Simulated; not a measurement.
**C3H9BClNSi: trial inputs and their diagnosis**

Aim: try 3 inputs for C3H9BClNSi as typed, read how each ends, and find what has to change.

Program: an electronic-structure code, Gaussian basis. Level of theory: the settings change from run to run. These are calculated values, not measurements.

1 further run of the same task is left out (it didn't finish). Runs told in other sessions of the task aren't counted.

### 1 The geometry

The structure was relaxed beforehand with PBE0-D4 in a triple-zeta def2 set.

SMILES `BN(CC=C)[SiH2]Cl`, 16 atoms, charge 0, spin multiplicity 1.

Atoms are counted from 1 here; the program's logs count them from 0.

Bond lengths: B1–N2 1.403 Å, B1–H8 1.197 Å, B1–H9 1.196 Å, N2–C3 1.460 Å, N2–Si6 1.736 Å, C3–C4 1.496 Å, C3–H10 1.098 Å, C3–H11 1.096 Å, C4–C5 1.323 Å, C4–H12 1.088 Å, C5–H13 1.084 Å, C5–H14 1.083 Å, Si6–Cl7 2.055 Å, Si6–H15 1.474 Å, Si6–H16 1.481 Å. Angles: N2–B1–H8 119.2°, N2–B1–H9 119.1°, H8–B1–H9 121.7°, B1–N2–C3 120.4°, B1–N2–Si6 120.9°, C3–N2–Si6 118.6°, N2–C3–C4 115.0°, N2–C3–H10 109.6°, N2–C3–H11 108.7°, C4–C3–H10 108.8°, C4–C3–H11 108.7°, H10–C3–H11 105.7°, C3–C4–C5 126.5°, C3–C4–H12 114.0°, C5–C4–H12 119.5°, C4–C5–H13 122.0°, C4–C5–H14 120.9°, H13–C5–H14 117.1° and more.

### 2 Try 1

Input file in.yaml:

```yaml
crystal:
  periodic: [false, false, false]
  atoms:
    - {symbol: B, position_ang: [-1.423161, -0.502465, 1.165940]}
    - {symbol: N, position_ang: [-0.340170, -0.684868, 0.238102]}
    - {symbol: C, position_ang: [1.037353, -0.288370, 0.600820]}
    - {symbol: C, position_ang: [1.291785, 1.149609, 0.312406]}
    - {symbol: C, position_ang: [0.489104, 2.042882, -0.107575]}
    - {symbol: Si, position_ang: [-0.655085, -1.462554, -1.285266]}
    - {symbol: Cl, position_ang: [-0.589697, -0.066985, -2.854831]}
    - {symbol: H, position_ang: [-1.084490, -0.048692, 2.241671]}
    - {symbol: H, position_ang: [-2.505447, -0.764484, 0.880453]}
    - {symbol: H, position_ang: [1.675412, -0.898523, -0.002097]}
    - {symbol: H, position_ang: [1.249532, -0.504301, 1.556502]}
    - {symbol: H, position_ang: [2.342861, 1.415047, 0.515399]}
    - {symbol: h, position_ang: [-0.583578, 1.836641, -0.262085]}
    - {symbol: H, position_ang: [0.779833, 3.163188, -0.173045]}
    - {symbol: H, position_ang: [-2.088546, -1.943217, -1.309928]}
    - {symbol: H, position_ang: [0.328898, -2.411898, -1.557960]}
basis:
  gaussian: {orbitals: def2-TZVPD, final_grid: {core_spheres: 5, valence_spheres: 4, degree: 11}}
hamiltonian: {xc: {name: LC-wPBE}}
scf: {lower_state_search: light}
output: {forces: true}
```

On the command line:

```
dft run in.yaml --threads 4 --pin off --events-out ev --progress --plain --max-ram 11315MiB
```

Log:

```text
Error: YAML parse error: error: line 16 column 16: `h` is not an element symbol (H … Og, case-exact)
  --> <input>:16:16
   |
14 |     - {symbol: H, position_ang: [1.249532, -0.504301, 1.556502]}
15 |     - {symbol: H, position_ang: [2.342861, 1.415047, 0.515399]}
16 |     - {symbol: h, position_ang: [-0.583578, 1.836641, -0.262085]}
   |                ^ `h` is not an element symbol (H … Og, case-exact)
17 |     - {symbol: H, position_ang: [0.779833, 3.163188, -0.173045]}
18 |     - {symbol: H, position_ang: [-2.088546, -1.943217, -1.309928]}
   |
```

Wall time 0.05 s (4 threads of Arm Neoverse V1, shared host).

**Diagnosis.** The program refused the input. An element symbol is wrong. Its coordinates are also moved off the relaxed structure (shortest distance 1.00 Å, against 1.08 Å), and have to be restored too. Fix: correct the symbol.

### 3 Try 2

Input file in.yaml:

```yaml
crystal:
  periodic: [false, false, false]
  atoms:
    - {symbol: B, position_ang: [-1.437867, -0.553761, 1.110682]}
    - {symbol: N, position_ang: [-0.366563, -0.642436, 0.332959]}
    - {symbol: C, position_ang: [0.911213, -0.387235, 0.387327]}
    - {symbol: C, position_ang: [1.234047, 1.054972, 0.346670]}
    - {symbol: C, position_ang: [0.583253, 1.949171, -0.237393]}
    - {symbol: Si, position_ang: [-0.716569, -1.360414, -1.202885]}
    - {symbol: Cl, position_ang: [-0.622319, -0.004053, -2.730559]}
    - {symbol: H, position_ang: [-1.057521, -0.248141, 2.320492]}
    - {symbol: H, position_ang: [-2.548542, -0.797965, 0.870690]}
    - {symbol: H, position_ang: [1.601310, -0.897564, 0.041748]}
    - {symbol: H, position_ang: [1.119853, -0.547770, 1.642375]}
    - {symbol: H, position_ang: [2.422235, 1.503113, 0.539563]}
    - {symbol: H, position_ang: [-0.485936, 1.843998, -0.153300]}
    - {symbol: H, position_ang: [0.759494, 3.119626, -0.165951]}
    - {symbol: H, position_ang: [-2.152742, -2.142514, -1.157214]}
    - {symbol: H, position_ang: [0.349531, -2.581847, -1.625994]}
basis:
  gaussian: {orbitals: "6-31G*"}
hamiltonian: {xc: {name: LC-wPBE}}
relax: {f_tol: 0.001, max_steps: 2}
output: {forces: true}
```

Launched as before.

Log:

```text
Functional definition: LC-wPBE
  name "LC-wPBE"
  cite "Vydrov & Scuseria, J. Chem. Phys. 125, 234109 (2006) doi:10.1063/1.2409292"
  cite "Heyd & Scuseria, J. Chem. Phys. 120, 7274 (2004) doi:10.1063/1.1668634"
  cite "Ernzerhof & Perdew, J. Chem. Phys. 109, 3313 (1998) doi:10.1063/1.476928"
  cite "Perdew, Burke & Ernzerhof, Phys. Rev. Lett. 77, 3865 (1996) doi:10.1103/PhysRevLett.77.3865"
  parent pbe
  parameter omega = 0.4/bohr
  exchange = pbe_x_sr(omega) + exact_x_lr(omega)
  correlation = pbe_c
1647 factors; their error is unknown
556 factors; integrals over basis functions are off by at most 2.4e-6 eV
mean field evaluation 1: about -25806.5265 eV, gradient 4.3e1 eV
mean field evaluation 2: about -25808.1322 eV, gradient 3.6e1 eV
mean field evaluation 4: about -25810.7857 eV, gradient 2.0e0 eV
mean field evaluation 8: about -25810.8049 eV, gradient 1.2e-1 eV
mean field evaluation 16: about -25810.6757 eV, gradient 6.3e-4 eV
mean field -25810.67572304 eV, -948.5248377173 hartree, gradient 2.5e-5 eV, S^2 0.000000; 0 other end points of the search recorded, 0 dependent functions left out
the calculation of the forces begins
reference -25810.67572305 eV, -948.5248377176 hartree; 35, 35 occupied and 96, 96 virtual orbitals, 1647 factors
relax step   1: F+E_penalty+E_count = -25810.67572304 eV  Δ(F+E_penalty+E_count) = +0.000e0 eV  max|allowed force component| = 1.233e1 eV/Å  Δτ_max = 0.0000 Å  (32 SCF iters, accepted)
these checks for a lower state are left out or cut short: starts, cluster_reference, orbital_swaps, neighbouring_geometries, increment
1647 factors; their error is unknown
556 factors; integrals over basis functions are off by at most 2.5e-6 eV
mean field -25814.82233104 eV, -948.6772227507 hartree, gradient 1.3e-5 eV, S^2 0.000000; 0 other end points of the search recorded, 0 dependent functions left out
the calculation of the forces begins
reference -25814.82233105 eV, -948.6772227509 hartree; 35, 35 occupied and 96, 96 virtual orbitals, 1647 factors
relax step   2: F+E_penalty+E_count = -25814.82233104 eV  Δ(F+E_penalty+E_count) = -4.147e0 eV  max|allowed force component| = 4.955e0 eV/Å  Δτ_max = 0.1912 Å  (39 SCF iters, accepted)
Error: geometry relaxation did not converge after 2 steps: max|allowed force component| = 4.96e0 eV/Å (threshold 1.0e-3). Raise `relax.max_steps` over both its present limit and 2, loosen `relax.f_tol`, or start from a geometry closer to equilibrium. Where this run's directory can be resumed (`checkpoint.write`), a resume goes on for up to `relax.max_steps` more
```

Wall time 6 s (4 threads of Arm Neoverse V1, shared host).

**Diagnosis.** It stopped unconverged. The relaxation is allowed too few steps for its threshold. The start was also shaken off the relaxed geometry, so there is far to go. Cure: raise relax.max_steps.

### 4 Try 3

Input file in.yaml:

```yaml
crystal:
  periodic: [false, false, false]
  atoms:
    - {symbol: B, position_ang: [-1.385876, -0.487622, 1.186089]}
    - {symbol: N, position_ang: [-0.362489, -0.680694, 0.246608]}
    - {symbol: C, position_ang: [1.009259, -0.287076, 0.556711]}
    - {symbol: C, position_ang: [1.320004, 1.157539, 0.321971]}
    - {symbol: C, position_ang: [0.471240, 2.089244, -0.080107]}
    - {symbol: Si, position_ang: [-0.686850, -1.429421, -1.285449]}
    - {symbol: Cl, position_ang: [-0.601230, -0.096407, -2.846718]}
    - {symbol: H, position_ang: [-1.112203, -0.044435, 2.264335]}
    - {symbol: H, position_ang: [-2.507962, -0.783123, 0.894381]}
    - {symbol: H, position_ang: [1.709412, -0.898335, -0.027654]}
    - {symbol: H, position_ang: [1.213281, -0.524091, 1.606959]}
    - {symbol: H, position_ang: [2.354488, 1.426265, 0.524735]}
    - {symbol: H, position_ang: [-0.565507, 1.864150, -0.300751]}
    - {symbol: H, position_ang: [0.792388, 3.115173, -0.211783]}
    - {symbol: H, position_ang: [-2.040648, -2.011288, -1.254190]}
    - {symbol: H, position_ang: [0.369892, -2.432579, -1.550937]}
basis:
  gaussian: {orbitals: aug-cc-pVDZ, final_grid: {core_spheres: 1, valence_spheres: 1, degree: 1}}
magnetization: {spin_polarized: true, initial_magnetization: 2}
hamiltonian: {xc: {name: wB97M-V}}
output: {forces: true}
```

Launched as before.

Log:

```text
Functional definition: wB97M-V
  name "wB97M-V"
  cite "Mardirossian & Head-Gordon, J. Chem. Phys. 144, 214110 (2016) doi:10.1063/1.4952647"
  cite "Becke, J. Chem. Phys. 107, 8554 (1997) doi:10.1063/1.475007"
  cite "Vydrov & Van Voorhis, J. Chem. Phys. 133, 244103 (2010) doi:10.1063/1.3521275"
  # Of w^i u^j: cxij and so on, Table III.
  parameter omega = 0.3/bohr
  parameter cx = 0.15
  parameter cx01 = 1.007
  parameter cx10 = 0.259
  parameter css00 = 0.443
  parameter css04 = -1.437
  parameter css10 = -4.535
  parameter css20 = -3.390
  parameter css43 = 4.278
  parameter cos00 = 1.000
  parameter cos10 = 1.358
  parameter cos20 = 2.924
  parameter cos21 = -8.812
  parameter cos60 = -1.390
  parameter cos61 = 9.142
  parameter b = 6.0
  parameter c = 0.01
  gx(w, u) = 1 - cx + cx01*u + cx10*w
  gss(w, u) = css00 + css04*u^4 + css10*w + css20*w^2 + css43*w^4*u^3
  gos(w, u) = cos00 + cos10*w + (cos20 + cos21*u)*w^2 + (cos60 + cos61*u)*w^6
  exchange = spin_sum(e_x_unif_sr(omega)*gx(b97_w, b97_u_x)) + cx*exact_x_sr(omega) + exact_x_lr(omega)
  correlation = spin_sum(e_c_pw_mod_same_spin*gss(b97_w, b97_u_same))
      + integral(e_c_pw_mod_opposite_spin*gos(b97_w_opposite, b97_u_opposite)) + vv10(b, c)
2473 factors; integrals over basis functions are off by at most 5.1e-4 eV
1046 factors; integrals over basis functions are off by at most 9.7e-6 eV
mean field evaluation 1: about -25798.2038 eV, gradient 5.3e1 eV
mean field evaluation 2: about -25749.4309 eV, gradient 9.3e1 eV
mean field evaluation 4: about -25816.8348 eV, gradient 1.2e1 eV
mean field evaluation 8: about -25818.2137 eV, gradient 4.4e-1 eV
mean field evaluation 16: about -25794.9271 eV, gradient 8.9e-1 eV
Error: SIGTERM received: run cancelled behind 28 evaluations of the mean field
```

It took 91 s on 4 threads of Arm Neoverse V1, shared host.

**Diagnosis.** The run was stopped at its time limit, after 28 evaluations of the mean field. What it printed up to there is unfinished. The suspect setting: basis.gaussian.final_grid.core_spheres is 1; basis.gaussian.final_grid.valence_spheres is 1; basis.gaussian.final_grid.degree is 1. The quadrature can't resolve the density. The cure: restore the default grid. The input also asks for charge 0 and multiplicity 3, not those of the species named; set them back first.

### 5 How the tries ended

```
try                level          ended                                                      cause    time
  1   LC-wPBE/def2-TZVPD        refused                                 an element symbol is wrong  0.05 s
  2       LC-wPBE/6-31G*  not converged  the relaxation is allowed too few steps for its threshold     6 s
  3  wB97M-V/aug-cc-pVDZ        timeout                                             the time limit    91 s
```

**Reading.** 1 refused, 1 not converged, 1 timeout. A refusal costs next to no computing time.
